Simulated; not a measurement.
# Ta2CN: what a guessed cell relaxes into, part 2 of 3

The task: take a trial cell of Ta2CN to zero force and stress.

DFT PBE, scalar-relativistic, plane waves, PAW. The steps go on from the part before.

### 4 A loose first relaxation

input.yaml reads:

```yaml
crystal:
  lattice:
    - [3.77984147, 0.0, 0.0]
    - [0.0, 3.77984147, 0.0]
    - [0.0, 0.0, 3.49791124]
  atoms:
    - { symbol: Ta, position: [0.5, 0.0, 0.0] }
    - { symbol: Ta, position: [0.0, 0.5, 0.0] }
    - { symbol: C, position: [0.0, 0.0, 0.0] }
    - { symbol: "N", position: [0.5, 0.5, 0.5] }
basis:
  ecutwfc: 420
kpoints:
  mp_grid: { grid: [4, 4, 6] }
hamiltonian:
  xc: pbe
scf:
  occupations: { method: gaussian, width: 0.1 }
  lower_state_search: "off"
output:
  forces: true
  stress: true
  eigenvalues: true
relax:
  adjacent_minimum: "off"
  f_tol: 0.04
  max_steps: 70
  cell: { stress_tol: 0.4 }
```

Command:

```console
> dft run input.yaml --threads 1 --pin off --max-ram 2560MiB --backend cpu --events-out ev --progress --plain --runs-dir out
```

What it wrote:

```text
Warning: RAYON_NUM_THREADS=1 ignored (pool sized by the plan → 1); use --threads N
Engine: dft, x86_64-unknown-linux-gnu
Pseudopotentials: kind: paw
Pseudopotential: Ta, paw, valence charge 13, recommended cutoff 420 eV (normal), Ta.paw
Pseudopotential: C, paw, valence charge 4, recommended cutoff 420 eV (normal), C.paw
Pseudopotential: N, paw, valence charge 5, recommended cutoff 420 eV (normal), N.paw
Functional definition: PBE
  parameter kappa = 0.804
  parameter beta = 0.06672455060314922
  exchange = pbe_x(kappa = kappa, mu = beta*pi^2/3)
  correlation = pbe_c(beta = beta)
Crystal: 4 atoms, lattice volume = 49.975 Å³
Basis set: ecut = 420 eV, 987 PW (Γ), exchange–correlation on 54×54×48 points (8 copies of the dense FFT grid, shifted against one another)
Bands: 22, of which v1, the nominal top of the filled ones, is band 18 counted from 1 (17 counted from 0)
Symmetry: 16 space group operations
Space group: P4/mmm (ITA 123), of the structure as read, at distance tolerance 3.7e-5 Å
k-points: 24 of 96
Non-local potential: Ta, projectors of the file, l = 0: 3, l = 1: 2, l = 2: 2, l = 3: 1
Non-local potential: C, projectors of the file, l = 0: 2, l = 1: 2, l = 2: 1
Non-local potential: N, projectors of the file, l = 0: 2, l = 1: 2, l = 2: 1
PAW form: soft (Blöchl's): semilocal exchange-correlation on the pseudo side does not see the compensation charge
PAW one-centre angular grid: Ta, 590 points (default); XC on 64 Gauss nodes
PAW one-centre angular grid: C, 110 points (default); XC on 64 Gauss nodes
PAW one-centre angular grid: N, 110 points (default); XC on 64 Gauss nodes
Initial density: superposition of atomic densities (neutral atoms: chi_scale 0, normalization atom), corrected by the library's trained network
Initial wavefunctions: pseudopotential atomic-orbital guess
Functional: x = pbe(κ = 0.804, μ = 0.2195149727645171), c = pbe(β = 0.06672455060314922)
SCF iter   1: F=—  HF=-20493.689849 eV  |F-HF|=—  |Δ(HF+E_count)|=         —  Δρ=1.78e-2  dr2=2.09e-1  ethr=1.77e-3  ⟨swp⟩=5.5  Hψ=5238  notcnv=0  defer=1
automatic band count: the SCF goes on with 26 bands, as 22 were too few: the levels above may hold too much charge
preconditioner: auto → Kerker (q_TF=auto, 2.571 Å⁻¹)  [metal: Δε(μ)=0.045 eV  Ē_g=9.333 eV  σ=0.100 eV  W_gap=0.25  n_scr=18 (ndim 8)  ℏωp=22.9 eV  f_vac=0.000  D(μ)=2.91/eV (n_scr^D=26)]
SCF iter   2: F=—  HF=-20493.668989 eV  |F-HF|=—  |Δ(HF+E_count)|=   2.09e-2  Δρ=9.12e-3  dr2=6.21e-2  ethr=5.98e-4  ⟨swp⟩=1.2  Hψ=820  notcnv=0  defer=3
SCF iter   3: F=—  HF=-20493.660655 eV  |F-HF|=—  |Δ(HF+E_count)|=   8.33e-3  Δρ=1.38e-3  dr2=1.24e-3  ethr=1.77e-4  ⟨swp⟩=1.8  Hψ=672  notcnv=0  defer=3
SCF iter   4: F=—  HF=-20493.660339 eV  |F-HF|=—  |Δ(HF+E_count)|=   3.15e-4  Δρ=3.03e-4  dr2=7.58e-5  ethr=3.55e-6  ⟨swp⟩=2.1  Hψ=748  notcnv=0  defer=3
SCF iter   5: F=—  HF=-20493.660395 eV  |F-HF|=—  |Δ(HF+E_count)|=   5.53e-5  Δρ=1.10e-4  dr2=7.09e-6  ethr=2.16e-7  ⟨swp⟩=2.1  Hψ=727  notcnv=0  defer=3
SCF iter   6: F=—  HF=-20493.660396 eV  |F-HF|=—  |Δ(HF+E_count)|=   1.34e-6  Δρ=2.27e-5  dr2=3.56e-7  ethr=2.02e-8  ⟨swp⟩=2.1  Hψ=755  notcnv=0  defer=3
SCF iter   7: F=-20493.660396 eV  HF=-20493.660396 eV  |F-HF|=8.57e-9  |Δ(HF+E_count)|=   9.84e-8  Δρ=7.12e-6  dr2=2.57e-8  ethr=2.86e-10  ⟨swp⟩=9.0  Hψ=2380  notcnv=0
SCF 1 converged in 7 iterations: F = -20493.660396 eV  dr2 = 2.57e-8
relax step   1: F+E_penalty+E_count = -20493.66039613 eV  Δ(F+E_penalty+E_count) = +0.000e0 eV  max|allowed force component| = 1.257e-29 eV/Å  Δτ_max = 0.0000 Å  P = +47.446 GPa  Ω = 49.975 Å³  (7 SCF iters, dr2 threshold 1.00e-7 eV, accepted)
Crystal: 4 atoms, lattice volume = 53.361 Å³
Basis set: ecut = 420 eV, 1043 PW (Γ), exchange–correlation on 54×54×48 points (8 copies of the dense FFT grid, shifted against one another)
Bands: 26, of which v1, the nominal top of the filled ones, is band 18 counted from 1 (17 counted from 0)
Initial density: handed on by an earlier stage of this run
Initial wavefunctions: those handed on with the density
iter 1 solved again at ethr=1.92e-3 eV; its pass at ethr=3.10e-3 eV (dr2=6.73e-1 eV) is discarded
SCF iter   1: F=—  HF=-20495.797540 eV  |F-HF|=—  |Δ(HF+E_count)|=         —  Δρ=2.80e-2  dr2=6.73e-1  ethr=1.92e-3  ⟨swp⟩=1.0  Hψ=3728  notcnv=0
preconditioner: auto → Kerker (q_TF=auto, 2.543 Å⁻¹)  [metal: Δε(μ)=0.019 eV  Ē_g=8.666 eV  σ=0.100 eV  W_gap=0.10  n_scr=18 (ndim 8)  ℏωp=22.2 eV  f_vac=0.000  D(μ)=6.21/eV (n_scr^D=84)]
SCF iter   2: F=—  HF=-20495.723866 eV  |F-HF|=—  |Δ(HF+E_count)|=   7.37e-2  Δρ=1.28e-2  dr2=1.45e-1  ethr=1.92e-3  ⟨swp⟩=1.2  Hψ=628  notcnv=0
SCF iter   3: F=—  HF=-20495.699563 eV  |F-HF|=—  |Δ(HF+E_count)|=   2.43e-2  Δρ=2.65e-3  dr2=4.74e-3  ethr=4.15e-4  ⟨swp⟩=1.7  Hψ=670  notcnv=0  defer=2
SCF iter   4: F=—  HF=-20495.698289 eV  |F-HF|=—  |Δ(HF+E_count)|=   1.27e-3  Δρ=7.36e-4  dr2=2.41e-4  ethr=1.35e-5  ⟨swp⟩=2.2  Hψ=959  notcnv=0  defer=2
SCF iter   5: F=—  HF=-20495.698507 eV  |F-HF|=—  |Δ(HF+E_count)|=   2.18e-4  Δρ=2.40e-4  dr2=5.74e-5  ethr=6.88e-7  ⟨swp⟩=1.6  Hψ=630  notcnv=0  defer=2
SCF iter   6: F=—  HF=-20495.698511 eV  |F-HF|=—  |Δ(HF+E_count)|=   4.31e-6  Δρ=6.25e-5  dr2=2.77e-6  ethr=1.64e-7  ⟨swp⟩=2.0  Hψ=772  notcnv=0  defer=2
SCF iter   7: F=-20495.698511 eV  HF=-20495.698511 eV  |F-HF|=2.10e-9  |Δ(HF+E_count)|=   1.20e-7  Δρ=1.46e-5  dr2=1.17e-7  ethr=1.14e-9  ⟨swp⟩=7.2  Hψ=2545  notcnv=0
SCF 2 converged in 7 iterations: F = -20495.698511 eV  dr2 = 1.17e-7
relax step   2: F+E_penalty+E_count = -20495.69851112 eV  Δ(F+E_penalty+E_count) = -2.038e0 eV  max|allowed force component| = 5.571e-30 eV/Å  Δτ_max = 0.0000 Å  P = +14.343 GPa  Ω = 53.361 Å³  energy of the carried Pulay correction = -6.689e-3 eV  (7 SCF iters, dr2 threshold 4.00e-7 eV, accepted)
Crystal: 4 atoms, lattice volume = 53.165 Å³
Basis set: ecut = 420 eV, 1035 PW (Γ), exchange–correlation on 54×54×48 points (8 copies of the dense FFT grid, shifted against one another)
iter 1 solved again at ethr=1.92e-3 eV; its pass at ethr=3.10e-3 eV (dr2=6.71e-1 eV) is discarded
SCF iter   1: F=—  HF=-20496.821523 eV  |F-HF|=—  |Δ(HF+E_count)|=         —  Δρ=2.87e-2  dr2=6.73e-1  ethr=1.92e-3  ⟨swp⟩=1.0  Hψ=3600  notcnv=0
preconditioner: auto → Kerker (q_TF=auto, 2.545 Å⁻¹)  [metal: Δε(μ)=0.003 eV  Ē_g=8.571 eV  σ=0.100 eV  W_gap=0.02  n_scr=18 (ndim 8)  ℏωp=22.2 eV  f_vac=0.000  D(μ)=6.07/eV (n_scr^D=84)]
SCF iter   2: F=—  HF=-20496.731591 eV  |F-HF|=—  |Δ(HF+E_count)|=   8.99e-2  Δρ=1.29e-2  dr2=1.47e-1  ethr=1.92e-3  ⟨swp⟩=1.0  Hψ=624  notcnv=0
SCF iter   3: F=—  HF=-20496.707973 eV  |F-HF|=—  |Δ(HF+E_count)|=   2.36e-2  Δρ=2.60e-3  dr2=2.25e-3  ethr=4.20e-4  ⟨swp⟩=1.6  Hψ=671  notcnv=0  defer=1
SCF iter   4: F=—  HF=-20496.707565 eV  |F-HF|=—  |Δ(HF+E_count)|=   4.08e-4  Δρ=7.43e-4  dr2=4.77e-4  ethr=6.43e-6  ⟨swp⟩=2.4  Hψ=1073  notcnv=0  defer=2
SCF iter   5: F=—  HF=-20496.707470 eV  |F-HF|=—  |Δ(HF+E_count)|=   9.45e-5  Δρ=1.90e-4  dr2=3.27e-5  ethr=1.36e-6  ⟨swp⟩=1.5  Hψ=650  notcnv=0  defer=2
SCF iter   6: F=—  HF=-20496.707690 eV  |F-HF|=—  |Δ(HF+E_count)|=   2.20e-4  Δρ=4.34e-5  dr2=1.80e-6  ethr=9.34e-8  ⟨swp⟩=2.4  Hψ=873  notcnv=0  defer=2
SCF iter   7: F=-20496.707690 eV  HF=-20496.707690 eV  |F-HF|=5.14e-8  |Δ(HF+E_count)|=   1.78e-7  Δρ=1.19e-5  dr2=1.15e-7  ethr=1.14e-9  ⟨swp⟩=7.3  Hψ=2514  notcnv=0
SCF 3 converged in 7 iterations: F = -20496.707690 eV  dr2 = 1.15e-7
relax step   3: F+E_penalty+E_count = -20496.70768967 eV  Δ(F+E_penalty+E_count) = -1.009e0 eV  max|allowed force component| = 5.783e-29 eV/Å  Δτ_max = 0.0000 Å  P = +1.867 GPa  Ω = 53.165 Å³  energy of the carried Pulay correction = -6.355e-3 eV  (7 SCF iters, dr2 threshold 4.00e-7 eV, accepted)
[... 13 lines left out ...]
relax step   4: F+E_penalty+E_count = -20497.36735085 eV  Δ(F+E_penalty+E_count) = -6.597e-1 eV  max|allowed force component| = 6.015e-30 eV/Å  Δτ_max = 0.0000 Å  P = -1.513 GPa  Ω = 51.697 Å³  energy of the carried Pulay correction = -3.547e-3 eV  (7 SCF iters, dr2 threshold 4.00e-7 eV, accepted)
[... 11 lines left out ...]
relax step   5: F+E_penalty+E_count = -20497.71447254 eV  Δ(F+E_penalty+E_count) = -3.471e-1 eV  max|allowed force component| = 5.645e-30 eV/Å  Δτ_max = 0.0000 Å  P = -2.050 GPa  Ω = 50.058 Å³  energy of the carried Pulay correction = -3.076e-4 eV  (6 SCF iters, dr2 threshold 4.00e-7 eV, accepted)
[... 12 lines left out ...]
relax step   6: F+E_penalty+E_count = -20497.72564023 eV  Δ(F+E_penalty+E_count) = -1.117e-2 eV  max|allowed force component| = 2.761e-30 eV/Å  Δτ_max = 0.0000 Å  P = +0.201 GPa  Ω = 49.395 Å³  energy of the carried Pulay correction = +1.042e-3 eV  (6 SCF iters, dr2 threshold 4.00e-7 eV, accepted)
[... 13 lines left out ...]
relax step   7: F+E_penalty+E_count = -20497.72560557 eV  Δ(F+E_penalty+E_count) = +3.467e-5 eV  max|allowed force component| = 4.437e-30 eV/Å  Δτ_max = 0.0000 Å  P = +0.002 GPa  Ω = 49.449 Å³  energy of the carried Pulay correction = +9.304e-4 eV  (6 SCF iters, dr2 threshold 4.00e-7 eV, accepted)
[... 12 lines left out ...]
relax step   8: F+E_penalty+E_count = -20497.75983354 eV  Δ(F+E_penalty+E_count) = -3.423e-2 eV  max|allowed force component| = 8.283e-30 eV/Å  Δτ_max = 0.0000 Å  P = +0.696 GPa  Ω = 49.449 Å³  stress off target by 1.11e0 GPa  SCF on the basis re-selected at this cell (its energy is not comparable with the rows above)  (6 SCF iters)
[... 14 lines left out ...]
relax step   9: F+E_penalty+E_count = -20497.75998394 eV  Δ(F+E_penalty+E_count) = -1.504e-4 eV  max|allowed force component| = 4.055e-30 eV/Å  Δτ_max = 0.0000 Å  P = -0.084 GPa  Ω = 49.579 Å³  energy of the carried Pulay correction = -2.697e-4 eV  (6 SCF iters, dr2 threshold 4.00e-7 eV, accepted)
iter 1 solved again at ethr=3.28e-8 eV; its pass at ethr=3.10e-3 eV (dr2=1.15e-5 eV) is discarded
SCF iter   1: F=—  HF=-20497.760145 eV  |F-HF|=—  |Δ(HF+E_count)|=         —  Δρ=9.02e-5  dr2=9.84e-8  ethr=3.28e-8  ⟨swp⟩=3.2  Hψ=4441  notcnv=0
preconditioner: auto → Kerker (q_TF=auto, 2.574 Å⁻¹)  [metal: Δε(μ)=0.014 eV  Ē_g=8.917 eV  σ=0.100 eV  W_gap=0.08  n_scr=10 (ndim 8)  ℏωp=23.0 eV  f_vac=0.000  D(μ)=4.14/eV (n_scr^D=46)]
SCF iter   2: F=—  HF=-20497.760305 eV  |F-HF|=—  |Δ(HF+E_count)|=   1.60e-4  Δρ=4.59e-5  dr2=2.79e-8  ethr=2.81e-10  ⟨swp⟩=2.3  Hψ=1063  notcnv=0
iter 3 did not close the SCF: its close was put off for the readings that it lacked (scf_convergence_deferred on its scf_iter line)
SCF iter   3: F=-20497.760308 eV  HF=-20497.760308 eV  |F-HF|=9.21e-9  |Δ(HF+E_count)|=   3.39e-6  Δρ=2.77e-6  dr2=7.16e-10  ethr=7.96e-11  ⟨swp⟩=2.5  Hψ=830  notcnv=0
iter 4 did not close the SCF: its close was put off for the readings that it lacked (scf_convergence_deferred on its scf_iter line)
SCF iter   4: F=-20497.760308 eV  HF=-20497.760308 eV  |F-HF|=7.28e-11  |Δ(HF+E_count)|=   9.51e-9  Δρ=6.53e-7  dr2=1.73e-10  ethr=2.05e-12  ⟨swp⟩=1.2  Hψ=641  notcnv=0
iter 5 did not close the SCF: its close was put off for the readings that it lacked (scf_convergence_deferred on its scf_iter line)
SCF iter   5: F=-20497.760308 eV  HF=-20497.760308 eV  |F-HF|=3.64e-12  |Δ(HF+E_count)|=  3.64e-12  Δρ=1.26e-7  dr2=9.13e-12  ethr=1.00e-12  ⟨swp⟩=1.0  Hψ=624  notcnv=0
SCF iter   6: F=-20497.760308 eV  HF=-20497.760308 eV  |F-HF|=3.64e-12  |Δ(HF+E_count)|=  1.09e-11  Δρ=2.51e-8  dr2=2.10e-13  ethr=1.00e-12  ⟨swp⟩=2.0  Hψ=1474  notcnv=0
SCF 10 converged in 6 iterations: F = -20497.760308 eV  dr2 = 2.10e-13
relax step  10: F+E_penalty+E_count = -20497.76030842 eV  Δ(F+E_penalty+E_count) = -3.245e-4 eV  max|allowed force component| = 6.607e-30 eV/Å  Δτ_max = 0.0000 Å  P = -0.075 GPa  Ω = 49.579 Å³  stress off target by 1.27e-1 GPa  SCF on the basis re-selected at this cell (its energy is not comparable with the rows above)  (6 SCF iters)
basis re-selected at this cell: Δ(F+E_penalty+E_count) = -3.245e-4 eV, ΔP = +0.009 GPa vs the last step (what re-selecting the basis moved, of the pressure what is left beyond the Pulay correction that the steps carried, after the strain that the cell walked since its last selection, with what the two solves' SCF thresholds leave and, on support functions, any second-order correction that the steps lacked; it is no measure of the basis error at this ecutwfc). This SCF's stress stands 1.27e-1 GPa from its target on what of the cell is left free (relax.cell.stress_tol is 4.00e-1 GPa) and its largest allowed force component is 6.61e-30 eV/Å (relax.f_tol is 4.00e-2 eV/Å): within both
SCF converged after 6 iterations
Free energy (F): -20497.760308 eV
Harris-Foulkes:  -20497.760308 eV  (|F-HF|=3.64e-12)
Internal energy: -20497.739625 eV  (E = F + TS)
E sigma→0 (E₀):  -20497.749967 eV
Entropy (-TS):   -0.020684 eV (-5.171 meV/atom)
Fermi energy:    17.084557 eV
--- Per-component energies (eV) ---
  E_band       = -200.006046
  E_kinetic    = 948.375855
  E_local      = -1372.252738  (includes V_loc(G=0)·N_el)
  E_nonlocal   = 102.256564
  E_hartree    = 457.742135
  E_xc         = -544.387624
  E_vxc        = -543.121071  (∫ρ·V_xc dr)
  E_paw        = -17018.880996  (= ΣΔE_a)
  E_vpaw       = -250.749304  (= ΣTr[D̂ρ^β])
  E_aug_tail   = 0.000381  (compensation charges beyond the density's cutoff)
  E_ewald      = -3070.593203
  E_smearing   = -0.020684  (= −TS)
  E_closure    = 0.000000  (closes the sum)
  Σ components = -20497.760308   (vs F -20497.760308, Δ=0.00e0)
--- Forces (eV/Å), atoms counted from 1 ---
  atom   1  Ta     0.00000000     0.00000000     0.00000000
  atom   2  Ta     0.00000000     0.00000000     0.00000000
  atom   3  C      0.00000000     0.00000000     0.00000000
  atom   4  N      0.00000000     0.00000000     0.00000000
  max |Σ_I F_I| component: 1.30e-29 eV/Å
--- Stress (GPa, compression-positive) ---
       -0.127001       0.000000       0.000000
        0.000000      -0.127001       0.000000
        0.000000       0.000000       0.027596
  P = ⅓ Tr σ = -0.0755 GPa (-0.755 kbar)
--- Band table (eV; the first three rows and the last of 24) ---
  k-point 0: bands = ["-51.2872", "-51.2151", "-18.1764", "-18.1764", "-17.5806", "-17.5806", "-17.4040", "-17.2957", "1.1945", "4.5512", "12.9353", "12.9353", "13.5314", "13.6979", "14.4707", "15.5101", "16.4217", "16.4217", "17.8284", "18.8014", "18.8014", "18.8088", "20.1309", "21.0619", "21.0619", "22.7924"]
  k-point 1: bands = ["-51.2738", "-51.2021", "-18.1493", "-18.1493", "-17.6282", "-17.5607", "-17.5607", "-17.5011", "1.5656", "4.7935", "12.4239", "12.4239", "12.9214", "13.9172", "14.8348", "15.8457", "16.3961", "16.3961", "17.8888", "18.6050", "18.6050", "19.8537", "20.2343", "20.7026", "20.7026", "22.8573"]
  k-point 2: bands = ["-51.2467", "-51.1759", "-18.0945", "-18.0945", "-18.0556", "-17.8948", "-17.5204", "-17.5204", "2.4475", "5.3260", "10.5959", "11.5078", "11.5078", "14.3541", "14.4055", "16.4719", "16.4719", "17.5064", "17.5064", "19.5305", "19.5521", "20.4641", "21.2704", "21.2704", "21.8358", "22.9902"]
  k-point 23: bands = ["-51.1979", "-51.1979", "-18.1999", "-18.1649", "-18.1649", "-18.1123", "-17.5440", "-17.3261", "2.3890", "9.0569", "10.6067", "11.2753", "11.2753", "12.0434", "13.4494", "13.4494", "16.5827", "16.5827", "17.7216", "18.0574", "18.5315", "21.6897", "22.7044", "22.7044", "23.6349", "23.6349"]
--- Relaxed structure (8 steps of the walk, 8 accepted, 2 SCFs on fresh bases) ---
  F+E_penalty+E_count = -20497.76030842 eV   max|allowed force component| = 6.607e-30 eV/Å   (the final SCF, on the basis selected at the relaxed cell)
  cell:  # Å, volume = 49.5793 Å³
    - [4.173533156852764, 1.5285769653128325e-33, 0.0]
    - [1.5285769653128325e-33, 4.173533156852764, 0.0]
    - [0.0, 0.0, 2.8463778807838165]
  atoms:
    - { symbol: Ta, position: [0.5, -3.4830923026009393e-37, 0.0] }
    - { symbol: Ta, position: [-3.716957071490085e-35, 0.5, 0.0] }
    - { symbol: C, position: [4.702174608511554e-35, 1.841063074232037e-36, 0.0] }
    - { symbol: N, position: [0.5, 0.5, 0.4999999999999999] }
```

Run time: 43 s. Hardware: 1 thread of AMD EPYC (Zen 3), shared host; peak memory 0.36 GiB.

The steps of the relaxation:

```
step  energy from step 1 (eV/cell)  largest force component (eV/Å)  pressure (GPa)  volume (Å³)
   1                        0.0000                          0.0000           47.45        49.98
   2                       -2.0381                          0.0000           14.34        53.36
   3                       -3.0473                          0.0000            1.87        53.16
   4                       -3.7070                          0.0000           -1.51        51.70
   5                       -4.0541                          0.0000           -2.05        50.06
   6                       -4.0652                          0.0000            0.20        49.39
   7                       -4.0652                          0.0000            0.00        49.45
   8                       -4.0994                          0.0000            0.70        49.45
   9                       -4.0996                          0.0000           -0.08        49.58
  10                       -4.0999                          0.0000           -0.08        49.58
```

Step 1 is the start. Steps 8, 10 each repeat the geometry before them on a plane-wave basis chosen anew, so the energy can jump there without any move.

|  | before | after | change |
| --- | --- | --- | --- |
| a (Å) | 3.780 | 4.174 | +10.4 % |
| b (Å) | 3.780 | 4.174 | +10.4 % |
| c (Å) | 3.498 | 2.846 | -18.6 % |
| volume (Å³/atom) | 12.49 | 12.39 | -0.8 % |
| shortest distance (Å) | 1.890 | 2.087 | +10.4 % |
| space group (0.01 Å) | P4/mmm | P4/mmm | same |

Forces and stress were held to the start's 16 operations: a distortion of lower symmetry was not tested.

### 5 Spin check on a coarse mesh

input.yaml reads:

```yaml
crystal:
  lattice:
    - [4.1735331569, 0.0, 0.0]
    - [0.0, 4.1735331569, 0.0]
    - [0.0, 0.0, 2.8463778808]
  atoms:
    - { symbol: Ta, position: [0.5, 0.0, 0.0], spin: 1.0 }
    - { symbol: Ta, position: [0.0, 0.5, 0.0], spin: 1.0 }
    - { symbol: C, position: [0.0, 0.0, 0.0] }
    - { symbol: "N", position: [0.5, 0.5, 0.5] }
basis:
  ecutwfc: 420
kpoints:
  mp_grid: { grid: [4, 4, 6] }
hamiltonian:
  xc: pbe
scf:
  occupations: { method: gaussian, width: 0.1 }
  lower_state_search: "off"
output:
  forces: true
  stress: true
  eigenvalues: true
  populations: true
magnetization:
  spin_polarized: true
```

Command:

```console
> dft run input.yaml --threads 1 --pin off --max-ram 2560MiB --backend cpu --events-out ev --progress --plain --runs-dir out
```

What it wrote, cut to the lines that bear on the results:

```text
[...]
SCF converged after 19 iterations
Magnetization: 0.0001 μB (17.5000 up, 17.5000 down)
Absolute magnetization: 0.0001 μB (∫|ρ↑−ρ↓|, with the PAW one-centre terms)
Spin contamination: 0.0000 ħ² per cell (⟨S²⟩ above its minimum at these occupations)
[...]
        0.000000      -0.126993       0.000000
        0.000000       0.000000       0.027590
  P = ⅓ Tr σ = -0.0755 GPa (-0.755 kbar)
--- Band table (eV; the first three rows and the last of 48) ---
[... band rows left out ...]
[...]
--- Löwdin populations: 4 sites ---
  site symbol       q [e]    m [muB]
     0     Ta     12.1856     0.0000
     1     Ta     12.1856     0.0000
     2      C      4.7465     0.0000
     3      N      5.7495    -0.0000
  spilling = 0.003799 (of n_electrons = 35.000000)
```

Wall time 14 s (1 thread of AMD EPYC (Zen 3), shared host); peak memory 0.36 GiB.

Site by site:

| atom | Löwdin electrons |
| --- | --- |
| Ta1 | 12.19 |
| Ta2 | 12.19 |
| C3 | 4.75 |
| N4 | 5.75 |

The same cell is solved with trial moments on Ta. The largest site moment that stays is 0.00 μB and the cell's total 0.00 μB. The workflow keeps spin only above 0.25 μB on a site, so the next run goes without spin.

(Part 2 of 3 ends here.)
